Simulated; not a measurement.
# C₄H₂F₄: one molecule under many settings

Aim: run C₄H₂F₄ under a spread of inputs, and see what each costs and gives.

The runs use an electronic-structure code, Gaussian basis; the settings change from run to run.

**1. The molecule**

An earlier PBE0-D4 in a triple-zeta def2 set relaxation fixed the geometry.

SMILES `FC1=CC(F)C1(F)F`, 10 atoms, charge 0, spin multiplicity 1.

Atoms are counted from 1 here; the program's logs count them from 0.

Bond lengths: F1–C2 1.307 Å, C2–C3 1.331 Å, C2–C6 1.498 Å, C3–C4 1.505 Å, C3–H9 1.080 Å, C4–F5 1.367 Å, C4–C6 1.557 Å, C4–H10 1.093 Å, C6–F7 1.339 Å, C6–F8 1.348 Å. Angles: F1–C2–C3 134.2°, F1–C2–C6 129.9°, C3–C2–C6 95.8°, C2–C3–C4 92.8°, C2–C3–H9 134.9°, C4–C3–H9 132.2°, C3–C4–F5 115.3°, C3–C4–C6 86.7°, C3–C4–H10 117.1°, F5–C4–C6 114.0°, F5–C4–H10 108.5°, C6–C4–H10 114.1°, C2–C6–C4 84.7°, C2–C6–F7 117.2°, C2–C6–F8 116.0°, C4–C6–F7 114.9°, C4–C6–F8 115.7°, F7–C6–F8 107.4°.

**2. PBE0/def2-SVP**

This run has atoms shaken by 0.15 Å, D4 dispersion, the search for lower states set to light.

Input file in.yaml:

```yaml
crystal:
  periodic: [false, false, false]
  atoms:
    - {symbol: F, position_ang: [-1.015223, -1.707863, 0.992079]}
    - {symbol: C, position_ang: [-0.517055, -0.667833, 0.379989]}
    - {symbol: C, position_ang: [-0.355105, 0.469861, 0.851229]}
    - {symbol: C, position_ang: [0.404996, 0.897017, -0.082037]}
    - {symbol: F, position_ang: [0.284657, 1.975266, -0.628335]}
    - {symbol: C, position_ang: [-0.223875, -0.750578, -0.793171]}
    - {symbol: F, position_ang: [-0.892688, -0.479103, -1.977573]}
    - {symbol: F, position_ang: [1.113727, -1.386602, -1.218333]}
    - {symbol: H, position_ang: [-0.213212, 0.952634, 2.132589]}
    - {symbol: H, position_ang: [1.805070, 0.707401, -0.197118]}
basis:
  gaussian: {orbitals: def2-SVP}
hamiltonian: {xc: {name: PBE0}, dispersion: d4}
scf: {lower_state_search: light}
```

Command:

```
$ dft run in.yaml --threads 4 --pin off --events-out ev --progress --plain --max-ram 11315MiB
```

The program printed:

```text
Functional definition: PBE0
  name "PBE0"
  cite "Adamo & Barone, J. Chem. Phys. 110, 6158 (1999) doi:10.1063/1.478522"
  cite "Perdew, Burke & Ernzerhof, Phys. Rev. Lett. 77, 3865 (1996) doi:10.1103/PhysRevLett.77.3865"
  parent pbe
  parameter a = 0.25
  parameter kappa = 0.804
  parameter beta = 0.06672455060314922
  exchange = (1 - a)*pbe_x(kappa = kappa, mu = beta*pi^2/3) + a*exact_x
  correlation = pbe_c(beta = beta)
1340 factors; their error is unknown
mean field evaluation 1: about -15006.7330 eV, gradient 4.7e1 eV
mean field evaluation 2: about -15005.1140 eV, gradient 5.2e1 eV
mean field evaluation 4: about -15011.2768 eV, gradient 4.0e0 eV
mean field evaluation 8: about -15011.3243 eV, gradient 2.7e-1 eV
mean field evaluation 16: about -15011.3244 eV, gradient 1.8e-4 eV
mean field -15011.32443522 eV, -551.6559979531 hartree, gradient 6.8e-5 eV, S^2 0.000000; 0 other end points of the search recorded, 0 dependent functions left out
reference -15011.32445064 eV, -551.6559985199 hartree; 31, 31 occupied and 91, 91 virtual orbitals, 1340 factors
Total energy: -15011.50568332 eV, -551.6626586980 hartree
```

Wall time 1.2 s (4 threads of Arm Neoverse V2, shared host); peak memory 0.25 GiB.

**3. BHLYP/cc-pVTZ**

This run has a point charge of 0.50 e beside it, D4 dispersion.

Input file in.yaml:

```yaml
crystal:
  periodic: [false, false, false]
  atoms:
    - {symbol: F, position_ang: [-1.198720, -1.715282, 1.208711]}
    - {symbol: C, position_ang: [-0.568609, -0.716490, 0.648321]}
    - {symbol: C, position_ang: [-0.122521, 0.459835, 1.081912]}
    - {symbol: C, position_ang: [0.527809, 0.783273, -0.236165]}
    - {symbol: F, position_ang: [0.011559, 1.865601, -0.892441]}
    - {symbol: C, position_ang: [-0.022515, -0.583689, -0.739976]}
    - {symbol: F, position_ang: [-0.908308, -0.501141, -1.741194]}
    - {symbol: F, position_ang: [0.907600, -1.491159, -1.099591]}
    - {symbol: H, position_ang: [-0.161099, 0.990199, 2.021434]}
    - {symbol: H, position_ang: [1.617805, 0.857653, -0.248011]}
basis:
  gaussian: {orbitals: cc-pVTZ, point_charges: [{charge: 0.50, position_ang: [5.420, -0.951, 0.909]}]}
hamiltonian: {xc: {name: BHLYP}, dispersion: d4}
output: {forces: true}
```

Same command.

The program printed, shortened:

```text
Functional definition: BHLYP
  name "BHLYP"
  cite "Becke, J. Chem. Phys. 98, 1372 (1993) doi:10.1063/1.464304"
  cite "Becke, Phys. Rev. A 38, 3098 (1988) doi:10.1103/PhysRevA.38.3098"
  cite "Lee, Yang & Parr, Phys. Rev. B 37, 785 (1988) doi:10.1103/PhysRevB.37.785"
[...]
1596 factors; their error is unknown
[...]
mean field -15045.03806349 eV, -552.8949509401 hartree, gradient 2.9e-5 eV, S^2 0.000000; 0 other end points of the search recorded, 0 dependent functions left out
[...]
reference -15045.03820032 eV, -552.8949559686 hartree; 31, 31 occupied and 237, 237 virtual orbitals, 1596 factors
Total energy: -15045.27482988 eV, -552.9036519444 hartree
Atom 0 at    -1.198720    -1.715282     1.208711 Å, force     0.225539     0.368578    -0.226576 eV/Å
Atom 1 at    -0.568609    -0.716490     0.648321 Å, force     0.087581     0.242194     0.252095 eV/Å
Atom 2 at    -0.122521     0.459835     1.081912 Å, force    -0.149719    -0.436052    -0.030224 eV/Å
Atom 3 at     0.527809     0.783273    -0.236165 Å, force     0.003764     0.140965    -0.206388 eV/Å
Atom 4 at     0.011559     1.865601    -0.892441 Å, force     0.223493    -0.417126     0.232525 eV/Å
Atom 5 at    -0.022515    -0.583689    -0.739976 Å, force    -0.217357     0.085473    -0.202638 eV/Å
Atom 6 at    -0.908308    -0.501141    -1.741194 Å, force     0.430679    -0.065770     0.441268 eV/Å
Atom 7 at     0.907600    -1.491159    -1.099591 Å, force    -0.220771     0.259370     0.107984 eV/Å
Atom 8 at    -0.161099     0.990199     2.021434 Å, force    -0.026264    -0.173672    -0.327176 eV/Å
Atom 9 at     1.617805     0.857653    -0.248011 Å, force    -0.373748     0.016849    -0.030765 eV/Å
Dipole moment:     0.137316     0.139000     0.486881 e Å
```

Run time: 5.5 s. Hardware: 4 threads of Arm Neoverse V2, shared host; peak memory 0.86 GiB.

Largest force 0.620 eV/Å, dipole 2.52 D.

**4. r2SCAN/x2c-TZVPPall**

Set apart from the defaults: unrestricted orbitals, atoms shaken by 0.08 Å, D3(BJ) with three-body dispersion.

Input file in.yaml:

```yaml
crystal:
  periodic: [false, false, false]
  atoms:
    - {symbol: F, position_ang: [-1.269228, -1.643611, 1.141055]}
    - {symbol: C, position_ang: [-0.568226, -0.755299, 0.731004]}
    - {symbol: C, position_ang: [-0.025324, 0.469544, 1.061558]}
    - {symbol: C, position_ang: [0.479431, 0.789948, -0.271696]}
    - {symbol: F, position_ang: [0.077682, 1.938740, -0.948217]}
    - {symbol: C, position_ang: [0.058425, -0.606461, -0.737596]}
    - {symbol: F, position_ang: [-0.835879, -0.379238, -1.629502]}
    - {symbol: F, position_ang: [0.980435, -1.573351, -1.163955]}
    - {symbol: H, position_ang: [-0.231125, 1.001271, 2.084707]}
    - {symbol: H, position_ang: [1.522610, 1.007815, -0.271236]}
basis:
  gaussian: {orbitals: x2c-TZVPPall}
magnetization: {spin_polarized: true, initial_magnetization: 0}
hamiltonian: {xc: {name: r2SCAN}, dispersion: d3bjatm}
output: {forces: true}
```

Same command.

The program printed, shortened:

```text
Functional definition: r2SCAN
  name "r2SCAN"
  cite "Furness, Kaplan, Ning, Perdew & Sun, J. Phys. Chem. Lett. 11, 8208 (2020) doi:10.1021/acs.jpclett.0c02405"
  cite "Furness, Kaplan, Ning, Perdew & Sun, J. Phys. Chem. Lett. 11, 9248 (2020) doi:10.1021/acs.jpclett.0c03077"
  parent r2scan
[...]
1462 factors; their error is unknown
[...]
mean field -15055.46378730 eV, -553.2780892233 hartree, gradient 2.5e-5 eV, S^2 0.000000; 0 other end points of the search recorded, 0 dependent functions left out
[...]
reference -15055.46379688 eV, -553.2780895753 hartree; 31, 31 occupied and 245, 245 virtual orbitals, 1462 factors
Total energy: -15055.51704247 eV, -553.2800463147 hartree
Relativity: scalar
Atom 0 at    -1.269228    -1.643611     1.141055 Å, force    -3.229420    -4.466998     2.934800 eV/Å
Atom 1 at    -0.568226    -0.755299     0.731004 Å, force     5.339814     5.970363    -4.805317 eV/Å
Atom 2 at    -0.025324     0.469544     1.061558 Å, force    -3.363797    -0.799294     3.642076 eV/Å
Atom 3 at     0.479431     0.789948    -0.271696 Å, force     3.565052     0.854925     0.738025 eV/Å
Atom 4 at     0.077682     1.938740    -0.948217 Å, force    -1.526004    -0.560926    -0.056578 eV/Å
Atom 5 at     0.058425    -0.606461    -0.737596 Å, force     0.317654    -0.379987     2.542399 eV/Å
Atom 6 at    -0.835879    -0.379238    -1.629502 Å, force    -2.187922    -0.845978    -3.120981 eV/Å
Atom 7 at     0.980435    -1.573351    -1.163955 Å, force    -1.027444     1.342725     0.361421 eV/Å
Atom 8 at    -0.231125     1.001271     2.084707 Å, force     0.801366    -0.548736    -2.279592 eV/Å
Atom 9 at     1.522610     1.007815    -0.271236 Å, force     1.310700    -0.566094     0.043746 eV/Å
Dipole moment:    -0.029738    -0.092634     0.493240 e Å
```

It took 11 s on 4 threads of Arm Neoverse V2, shared host; peak memory 0.53 GiB.

Largest force 9.341 eV/Å, dipole 2.41 D, ⟨S²⟩ 0.000.

**5. B3LYP5/ANO-RCC-VTZP**

Set apart from the defaults: finite nuclei, a point charge of 1.00 e beside it.

Input file in.yaml:

```yaml
crystal:
  periodic: [false, false, false]
  atoms:
    - {symbol: F, position_ang: [-1.198720, -1.715282, 1.208711]}
    - {symbol: C, position_ang: [-0.568609, -0.716490, 0.648321]}
    - {symbol: C, position_ang: [-0.122521, 0.459835, 1.081912]}
    - {symbol: C, position_ang: [0.527809, 0.783273, -0.236165]}
    - {symbol: F, position_ang: [0.011559, 1.865601, -0.892441]}
    - {symbol: C, position_ang: [-0.022515, -0.583689, -0.739976]}
    - {symbol: F, position_ang: [-0.908308, -0.501141, -1.741194]}
    - {symbol: F, position_ang: [0.907600, -1.491159, -1.099591]}
    - {symbol: H, position_ang: [-0.161099, 0.990199, 2.021434]}
    - {symbol: H, position_ang: [1.617805, 0.857653, -0.248011]}
basis:
  gaussian: {orbitals: ANO-RCC-VTZP, nuclear_model: gaussian, point_charges: [{charge: 1.00, position_ang: [5.245, 0.593, 0.096]}]}
hamiltonian: {xc: {name: B3LYP5}}
output: {forces: true}
```

Launched as before.

The program printed, shortened:

```text
Functional definition: B3LYP5
  name "B3LYP5"
  cite "Stephens, Devlin, Chabalowski & Frisch, J. Phys. Chem. 98, 11623 (1994) doi:10.1021/j100096a001"
  cite "Becke, Phys. Rev. A 38, 3098 (1988) doi:10.1103/PhysRevA.38.3098"
  cite "Lee, Yang & Parr, Phys. Rev. B 37, 785 (1988) doi:10.1103/PhysRevB.37.785"
  cite "Vosko, Wilk & Nusair, Can. J. Phys. 58, 1200 (1980) doi:10.1139/p80-159"
[...]
1806 factors; their error is unknown
[...]
mean field -15057.73988498 eV, -553.3617342705 hartree, gradient 3.7e-5 eV, S^2 0.000000; 0 other end points of the search recorded, 0 dependent functions left out
[...]
reference -15057.74020758 eV, -553.3617461257 hartree; 31, 31 occupied and 237, 237 virtual orbitals, 1806 factors
Total energy: -15057.74020758 eV, -553.3617461257 hartree
Relativity: scalar
Atom 0 at    -1.198720    -1.715282     1.208711 Å, force    -0.058951    -0.051456     0.001025 eV/Å
Atom 1 at    -0.568609    -0.716490     0.648321 Å, force    -0.072217    -0.113853     0.179165 eV/Å
Atom 2 at    -0.122521     0.459835     1.081912 Å, force     0.074002     0.099122     0.318469 eV/Å
Atom 3 at     0.527809     0.783273    -0.236165 Å, force    -0.098680     0.036732     0.121735 eV/Å
Atom 4 at     0.011559     1.865601    -0.892441 Å, force     0.078456     0.258603    -0.150417 eV/Å
Atom 5 at    -0.022515    -0.583689    -0.739976 Å, force    -0.418284     0.089238    -0.004204 eV/Å
Atom 6 at    -0.908308    -0.501141    -1.741194 Å, force    -0.072086     0.022366    -0.148055 eV/Å
Atom 7 at     0.907600    -1.491159    -1.099591 Å, force     0.522069    -0.365802    -0.143676 eV/Å
Atom 8 at    -0.161099     0.990199     2.021434 Å, force    -0.046176    -0.019924    -0.083761 eV/Å
Atom 9 at     1.617805     0.857653    -0.248011 Å, force     0.065457     0.065504    -0.056426 eV/Å
Dipole moment:    -0.020529     0.076430     0.502557 e Å
```

It took 12 s on 4 threads of Arm Neoverse V2, shared host; peak memory 1.2 GiB.

Largest force 0.653 eV/Å, dipole 2.44 D.

(Part 1 of 2 ends here.)
